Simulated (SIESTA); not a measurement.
Runs of SIESTA 5.4.2 on HfTaNO3. Symmetry: Pmm2, No. 25, orthorhombic system. The conventional cell has a = 3.523 Å, b = 3.590 Å, c = 5.294 Å, α = 90.00°, β = 90.00°, γ = 90.00°. Around Ta (site symmetry mm2) lie 2 N at 2.00 Å and 2 O at 2.02 Å. Hf (site symmetry mm2) has 4 O at 2.03 to 2.06 Å as nearest neighbours. O (site symmetry mm2) has 2 Hf at 2.03 Å as nearest neighbours. Around O (site symmetry mm2) lie 2 Hf at 2.06 Å. O (site symmetry mm2) is surrounded by 2 Ta at 2.02 Å. Around N (site symmetry mm2) lie 2 Ta at 2.00 Å. The cell comes from a database or a generator and needn't be the stable form of this composition.

```tsv
task	level	potentials or basis	k mesh	gap on the mesh (eV)	pressure (GPa)	V0 of scaled cells (Å³/atom)	B0 (GPa)	largest force (eV/Å)
equation of state	PBEsol	PseudoDojo 0.4 standard (PBEsol files), DZP (energy shift 0.003 Ry; two zetas on semicore shells)	6 × 6 × 4	-	-	11.01	270	-
band structure	LDA	PseudoDojo 0.4 standard (LDA files), DZP (energy shift 0.003 Ry; two zetas on semicore shells)	8 × 8 × 5	1.64	(b)	-	-	0.17
equation of state	PBEsol	PseudoDojo 0.4 standard (PBEsol files), DZP (energy shift 0.003 Ry; two zetas on semicore shells)	8 × 8 × 5	-	-	11.01	270	-
band structure	PBEsol	PseudoDojo 0.4 standard (PBEsol files), DZP (energy shift 0.003 Ry; two zetas on semicore shells)	8 × 8 × 5	1.68	-3.7	-	-	(a)
equation of state	LDA	PseudoDojo 0.4 standard (LDA files), DZP (energy shift 0.003 Ry; two zetas on semicore shells)	6 × 6 × 4	-	-	10.72	287	-
```

Alike in all rows: no spin polarisation; cell as given; smearing fermi-dirac 0.05 eV; grid cutoff 800 Ry; energy shift 0.003 Ry.

Question: Estimate the missing entries.

Answer: (a) 0.23; (b) -10.6.

Caveats: short orbitals over semicore shells can move pressures by several GPa; the basis of atomic orbitals isn't converged, which shifts pressures, moduli and gaps; the cell was scaled at fixed shape and fractional positions, which overstates the stiffness of a crystal with free parameters, most of all of layers and chains (some runs); spin-orbit coupling is left out, which moves the levels of the heavy elements (some runs).

A k mesh can miss the band edges, and the runs leave out spin-orbit coupling on Hf, Ta.

Not every run made on this cell is shown here.

Wall-clock times with 6 atoms in the input: LDA band structure, 2.7 min; PBEsol band structure, 2.8 min; LDA equation of state, 14 min; PBEsol equation of state (2 runs), 15 to 16 min each. They ran on one thread of Arm Neoverse V1 or Arm Neoverse V2. This isn't a like-for-like benchmark. The hosts were shared with other jobs.
